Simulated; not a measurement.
# BaTiO3: stress in a strained cell

Aim: deform BaTiO3 (equal xx and yy strain of +3 %) and compute stress, forces and field gradients with LAPW, PAW and all-electron datasets made for the crystal.

Method: DFT PBE, scalar-relativistic.

## 1. Starting point

It takes space group Pm-3m (No. 221, cubic). The conventional cell has a = 4.007 Å, b = 4.007 Å, c = 4.007 Å, α = 90.00°, β = 90.00°, γ = 90.00°. Ba (site symmetry m-3m) is surrounded by 12 O at 2.83 Å. Around Ti (site symmetry m-3m) lie 6 O at 2.00 Å. O (site symmetry 4/mmm) has 2 Ti at 2.00 Å and 4 Ba at 2.83 Å as nearest neighbours.

Coordinates:

```cif
data_structure
_symmetry_space_group_name_H-M 'Pm-3m'
_symmetry_Int_Tables_number 221
_cell_length_a 4.0073
_cell_length_b 4.0073
_cell_length_c 4.0073
_cell_angle_alpha 90.000
_cell_angle_beta 90.000
_cell_angle_gamma 90.000
_cell_volume 64.35
loop_
_atom_site_label
_atom_site_type_symbol
_atom_site_symmetry_multiplicity
_atom_site_Wyckoff_symbol
_atom_site_fract_x
_atom_site_fract_y
_atom_site_fract_z
_atom_site_occupancy
Ba1 Ba 1 b 0.50000 0.50000 0.50000 1
Ti1 Ti 1 a 0.00000 0.00000 0.00000 1
O1 O 3 d 0.50000 0.00000 0.00000 1
```

The file gives the conventional cell by its symmetry; the runs use the cell typed in the input.

Atoms are numbered in the order of the input: Ba1, Ti2, O3, O4, O5.

## 2. After the deformation

Space group Pm-3m before, P4/mmm after.

## 3. Full-potential LAPW

File input.yaml:

```yaml
crystal:
  lattice:
    - [4.127519, 0.0, 0.0]
    - [0.0, 4.127519, 0.0]
    - [0.0, 0.0, 4.0073]
  atoms:
    - { symbol: Ba, position: [0.5, 0.5, 0.5] }
    - { symbol: Ti, position: [0.0, 0.0, 0.0] }
    - { symbol: O, position: [0.5, 0.0, 0.0] }
    - { symbol: O, position: [0.0, 0.5, 0.0] }
    - { symbol: O, position: [0.0, 0.0, 0.5] }
kpoints:
  mp_grid: { grid: [8, 8, 8] }
  band_path:
    path:
      - [0.0, 0.0, 0.0]
      - [0.0, 0.5, 0.0]
      - [0.5, 0.5, 0.0]
      - [0.0, 0.0, 0.0]
      - [0.0, 0.0, 0.5]
      - [0.0, 0.5, 0.5]
      - [0.5, 0.5, 0.5]
      - [0.0, 0.0, 0.5]
      - [0.0, 0.5, 0.0]
    npoints: 5
scf:
  occupations: { method: fermi_dirac, width: 0.05 }
hamiltonian:
  xc: pbe
  pseudopotentials: { kind: all_electron, lapw: { basis_error: 0.001 } }
output:
  forces: true
  stress: true
  eigenvalues: true
```

Launch:

```sh
$ dft run input.yaml --threads 2 --pin off --max-ram 6144MiB --backend cpu --events-out ev --progress --plain --runs-dir out
```

Standard output, shortened:

```text
LAPW: plane waves up to 10.062 Å⁻¹, error target 1.0e-3 eV per atom; small_component_spin mean_spin; O in spheres of 0.934 Å, 8 of its electrons in bands, Dirac shells []; Ti in spheres of 1.069 Å, 20 of its electrons in bands, Dirac shells []; Ba in spheres of 1.155 Å, 28 of its [...]
Pseudopotentials: kind: all_electron
Pseudopotential: Ba, LAPW, valence charge 28, Koelling and Harmon's equation, gaussian nucleus
Pseudopotential: Ti, LAPW, valence charge 20, Koelling and Harmon's equation, gaussian nucleus
Pseudopotential: O, LAPW, valence charge 8, Koelling and Harmon's equation, gaussian nucleus
Functional definition: PBE
[...]
Crystal: 5 atoms, lattice volume = 68.270 Å³
Basis set: ecut = 385.7073645751327 eV, 1205 PW (Γ), exchange–correlation at level 2
Bands: 44, of which v1, the nominal top of the filled ones, is band 36 counted from 1 (35 counted from 0)
Symmetry: 16 space group operations
Space group: P4/mmm (ITA 123), of the structure as read, at distance tolerance 4.1e-5 Å
k-points: 75 of 512
[...]
SCF iter   1: F=—  HF=-250765.243502 eV  |F-HF|=—  |Δ(HF+E_count)|=         —  Δρ=1.30e-1  dr2=1.44e1  ethr=2.01e-2  ⟨swp⟩=2.0  Hψ=21306  notcnv=0
[...]
the basis was enlarged: its passes take 3.2 MiB over the memory plan, 2 of 2 planned eigensolver slots
[...]
SCF iter  14: F=-250758.709140 eV  HF=-250758.709140 eV  |F-HF|=1.58e-8  |Δ(HF+E_count)|=   2.14e-7  Δρ=6.23e-6  dr2=3.07e-8  ethr=2.49e-10  ⟨swp⟩=3.0  Hψ=10819  notcnv=0
[...]
NSCF: frozen V_eff on 41 k-points
SCF converged after 14 iterations
Free energy (F): -250758.709140 eV
[...]
E sigma→0 (E₀):  -250758.709140 eV
Fermi energy:    12.133383 eV
[...]
--- Forces (eV/Å), atoms counted from 1 ---
  atom   1  Ba    -0.00000000    -0.00000000     0.00000000
  atom   2  Ti    -0.00000000     0.00000000     0.00000000
  atom   3  O      0.00000000     0.00000000     0.00000000
  atom   4  O      0.00000000    -0.00000000     0.00000000
  atom   5  O      0.00000000    -0.00000000     0.00000000
[...]
--- Stress (GPa, compression-positive) ---
       -8.537211       0.000000       0.000000
        0.000000      -8.537211       0.000000
        0.000000       0.000000      -4.220135
  P = ⅓ Tr σ = -7.0982 GPa (-70.982 kbar)
--- Band table (eV; the first three rows and the last of 75) ---
[...]
```

It took 34 s on 2 threads of Intel Xeon 6975P-C (Granite Rapids), shared host; peak memory 0.97 GiB.

Result: pressure -7.10 GPa; gap 1.62 eV, indirect from A to Γ.

## 4. PAW with frozen cores

File input.yaml:

```yaml
crystal:
  lattice:
    - [4.127519, 0.0, 0.0]
    - [0.0, 4.127519, 0.0]
    - [0.0, 0.0, 4.0073]
  atoms:
    - { symbol: Ba, position: [0.5, 0.5, 0.5] }
    - { symbol: Ti, position: [0.0, 0.0, 0.0] }
    - { symbol: O, position: [0.5, 0.0, 0.0] }
    - { symbol: O, position: [0.0, 0.5, 0.0] }
    - { symbol: O, position: [0.0, 0.0, 0.5] }
kpoints:
  mp_grid: { grid: [8, 8, 8] }
scf:
  occupations: { method: fermi_dirac, width: 0.05 }
hamiltonian:
  xc: pbe
  pseudopotentials: { kind: paw }
output:
  forces: true
  stress: true
  eigenvalues: true
  efg: { contact_densities: true }
  write_density: true
  write_potential: true
  elf: true
  volumetric_format: npy
```

Launch:

```sh
$ dft run input.yaml --threads 2 --pin off --max-ram 6144MiB --backend cpu --events-out ev --progress --plain --runs-dir out
```

Standard output, shortened:

```text
Ba: output.efg is read without spin–orbit coupling, which moves field gradients at and beside such atoms by some per cent and up to a factor of two; PAW files take it under magnetization.noncollinear and magnetization.spin_orbit
[...]
Pseudopotentials: kind: paw
Pseudopotential: Ba, paw, valence charge 10, recommended cutoff 420 eV (normal)
Pseudopotential: Ti, paw, valence charge 12, recommended cutoff 420 eV (normal)
Pseudopotential: O, paw, valence charge 6, recommended cutoff 420 eV (normal)
Functional definition: PBE
[...]
Crystal: 5 atoms, lattice volume = 68.270 Å³
Basis set: ecut = 420 eV, 1341 PW (Γ), exchange–correlation on 60×60×54 points (8 copies of the dense FFT grid, shifted against one another)
Bands: 25, of which v1, the nominal top of the filled ones, is band 20 counted from 1 (19 counted from 0)
Symmetry: 16 space group operations
[...]
--- Stress (GPa, compression-positive) ---
       -8.564607       0.000000       0.000000
        0.000000      -8.564607       0.000000
        0.000000       0.000000      -4.245084
  P = ⅓ Tr σ = -7.1248 GPa (-71.248 kbar)
--- PAW observables at the nuclei: V_zz in 10²¹ V/m², potentials from the cell's mean, atoms counted from 1 ---
  atom   1  Ba V_zz =    -0.213115   η = 0.0000   by run symmetry: allowed
            electrostatic potential = -9626.612623 V   contact ρ = 2065456.666807 e/Å³
  atom   2  Ti V_zz =    -2.502585   η = 0.0000   by run symmetry: allowed
            electrostatic potential = -2528.664343 V   contact ρ = 56789.951764 e/Å³
  atom   3  O  V_zz =    +3.510629   η = 0.2714   by run symmetry: allowed
            electrostatic potential = -627.017986 V   contact ρ = 2157.611872 e/Å³
[...]
            electrostatic potential = -627.017986 V   contact ρ = 2157.611872 e/Å³
[...]
            electrostatic potential = -626.936832 V   contact ρ = 2157.639465 e/Å³
--- Band table (eV; the first three rows and the last of 75) ---
[... band rows left out ...]
[...]
```

Wall time 3.4 s (2 threads of Intel Xeon 6975P-C (Granite Rapids), shared host); peak memory 0.57 GiB.

In short: pressure -7.12 GPa; gap on the k mesh 1.62 eV; Vzz Ba1 -0.21 (η = 0.00), Ti2 -2.50 (η = 0.00), O3 3.51 (η = 0.27), O5 2.26 (η = 0.00) (10²¹ V/m²).

Density in a lattice plane of the grid's cell (edges 4.13 and 4.01 Å, at 0.000 of the third edge), which holds Ti and O.

Ten even steps from ' ' (0.03 e/Å³) to '@' (10.00 e/Å³):
```
@@%%##==::      ..::==++**++==::..      ::==##%%
##**==::..        ..::--==--::..        ..::==**
----::..            ..........            ..::--
....                                          ..
                                                
                                                
::....                                      ....
==--::..                                  ..::--
**++==::..                              ..::==++
##**==::..                              ..::==**
**++==::..                              ..::==++
==--::..                                  ..::--
::....                                      ....
                                                
                                                
....                                          ..
----::..            ..........            ..::--
##**==::..        ..::--==--::..        ..::==**
@@%%##==::      ..::==++**++==::..      ::==##%%
@@@@##++::      ..::++**##**++::..      ::++##@@
```
Columns run along the first of these edges and rows up along the second, over one cell in 24 and 20 even steps from the bottom left corner. Atoms in the plane (fractional): Ti at (0.00, 0.00), O at (0.50, 0.00), O at (0.00, 0.50).

ELF in the same plane.

Ten even steps from ' ' (0.00) to '@' (0.82):
```
..::**##**--::**@@@@%%**++**%%@@@@**::--**##**::
****####==::::++@@@@@@@@@@@@@@@@@@++::::==####**
####**==::....==##@@@@@@@@@@@@@@##==....::==**##
====--....  ..::++##%%@@@@@@%%##++::..  ....--==
::::::::........::==****##****==::........::::::
####**++==--..  ....::------::....  ..--==++**##
@@@@@@@@##++--..      ......      ..--++##@@@@@@
%%@@@@@@@@##==::                  ::==##@@@@@@@@
++**%%@@@@%%**--                  --**%%@@@@%%**
--++%%@@@@%%**--..              ..--**%%@@@@%%++
++**%%@@@@%%**--                  --**%%@@@@%%**
%%@@@@@@@@##==::                  ::==##@@@@@@@@
@@@@@@@@##++--..      ......      ..--++##@@@@@@
####**++==--..  ....::------::....  ..--==++**##
::::::::........::==****##****==::........::::::
====--....  ..::++##%%@@@@@@%%##++::..  ....--==
####**==::....==##@@@@@@@@@@@@@@##==....::==**##
****####==::::++@@@@@@@@@@@@@@@@@@++::::==####**
..::**##**--::**@@@@%%**++**%%@@@@**::--**##**::
    ++##**--::**@@@@##==--==##@@@@**::--**##++  
```
Columns run along the first of these edges and rows up along the second, over one cell in 24 and 20 even steps from the bottom left corner. Atoms in the plane (fractional): Ti at (0.00, 0.00), O at (0.50, 0.00), O at (0.00, 0.50).

Both are smooth fields of the valence electrons: close to the nuclei they are not physical.

Maxima of ELF outside the ion cores: 0.83 in the shell around O, 0.6 Å from O.

## 5. Datasets made for this crystal

input.yaml, as its differences from that of step 4:

```diff
@@ -17,3 +17,3 @@
   xc: pbe
-  pseudopotentials: { kind: paw }
+  pseudopotentials: { kind: all_electron, datasets: crystal }
 output:
@@ -23,5 +23 @@
   efg: { contact_densities: true }
-  write_density: true
-  write_potential: true
-  elf: true
-  volumetric_format: npy
```

Launch:

```sh
$ dft run input.yaml --threads 2 --pin off --max-ram 6144MiB --backend cpu --events-out ev --progress --plain --runs-dir out
```

Standard output, shortened:

```text
[...]
Ba: output.efg is read without spin–orbit coupling, which moves field gradients at and beside such atoms by some per cent and up to a factor of two; PAW files take it under magnetization.noncollinear and magnetization.spin_orbit
[...]
Pseudopotentials: kind: all_electron
Pseudopotential: Ba, paw, valence charge 10, recommended cutoff 480 eV (normal), Koelling and Harmon's equation, gaussian nucleus
Pseudopotential: Ti, paw, valence charge 12, recommended cutoff 480 eV (normal), Koelling and Harmon's equation, gaussian nucleus
Pseudopotential: O, paw, valence charge 6, recommended cutoff 480 eV (normal), Koelling and Harmon's equation, gaussian nucleus
Functional definition: PBE
[...]
Crystal: 5 atoms, lattice volume = 68.270 Å³
Basis set: ecut = 480 eV, 1663 PW (Γ), exchange–correlation on 60×60×60 points (8 copies of the dense FFT grid, shifted against one another)
[...]
--- Stress (GPa, compression-positive) ---
       -8.538150       0.000000       0.000000
        0.000000      -8.538150       0.000000
        0.000000       0.000000      -4.220510
  P = ⅓ Tr σ = -7.0989 GPa (-70.989 kbar)
--- PAW observables at the nuclei: V_zz in 10²¹ V/m², potentials from the cell's mean, atoms counted from 1 ---
  atom   1  Ba V_zz =    -0.210277   η = 0.0000   by run symmetry: allowed
            electrostatic potential = -9626.539086 V   contact ρ = 2065096.167126 e/Å³
  atom   2  Ti V_zz =    -2.441013   η = -0.0000   by run symmetry: allowed
            electrostatic potential = -2528.460179 V   contact ρ = 56837.436767 e/Å³
  atom   3  O  V_zz =    +3.416086   η = 0.2744   by run symmetry: allowed
            electrostatic potential = -627.065838 V   contact ρ = 2158.140484 e/Å³
[...]
            electrostatic potential = -627.065838 V   contact ρ = 2158.140488 e/Å³
[...]
            electrostatic potential = -626.977306 V   contact ρ = 2158.167931 e/Å³
--- Band table (eV; the first three rows and the last of 75) ---
[... band rows left out ...]
[...]
```

It took 15 s on 2 threads of Intel Xeon 6975P-C (Granite Rapids), shared host; peak memory 1.1 GiB.

Result: pressure -7.10 GPa; gap on the k mesh 1.62 eV; Vzz Ba1 -0.21 (η = 0.00), Ti2 -2.44 (η = 0.00), O3 3.42 (η = 0.27), O5 2.17 (η = 0.00) (10²¹ V/m²).

## 6. Side by side

Stress (GPa, compression positive):

```csv
method,xx,yy,zz,yz,xz,xy
LAPW,-8.54,-8.54,-4.22,0.00,0.00,0.00
PAW,-8.56,-8.56,-4.25,0.00,0.00,0.00
crystal datasets,-8.54,-8.54,-4.22,0.00,0.00,0.00
```

```
          method  pressure (GPa)  gap on the k mesh (eV)  Vzz Ba1 (10²¹ V/m²)  Vzz Ti2 (10²¹ V/m²)  Vzz O3 (10²¹ V/m²)  SCF cycles, all passes
            LAPW           -7.10                    1.62                    –                    –                   –                      14
             PAW           -7.12                    1.62                -0.21                -2.50                3.51                       6
crystal datasets           -7.10                    1.62                -0.21                -2.44                3.42                      12
```

## 7. What came out

```
                                 quantity                                              value
                                 pressure  LAPW -7.10, PAW -7.12, crystal datasets -7.10 GPa
largest shear or deviatoric stress (LAPW)                                           2.88 GPa
```

The largest part of the stress beyond the pressure is 2.88 GPa in size, in the zz component; the atoms are carried along and not relaxed. No run of the undeformed cell stands beside it, so the pressure holds what the given cell had before the change. PAW: stress within 0.03 GPa of LAPW. Crystal datasets: stress within 0.01 GPa of LAPW. Spin-orbit coupling is left out, though the cell holds Ba; in elements this heavy it can shift bands and gaps by tenths of an eV.
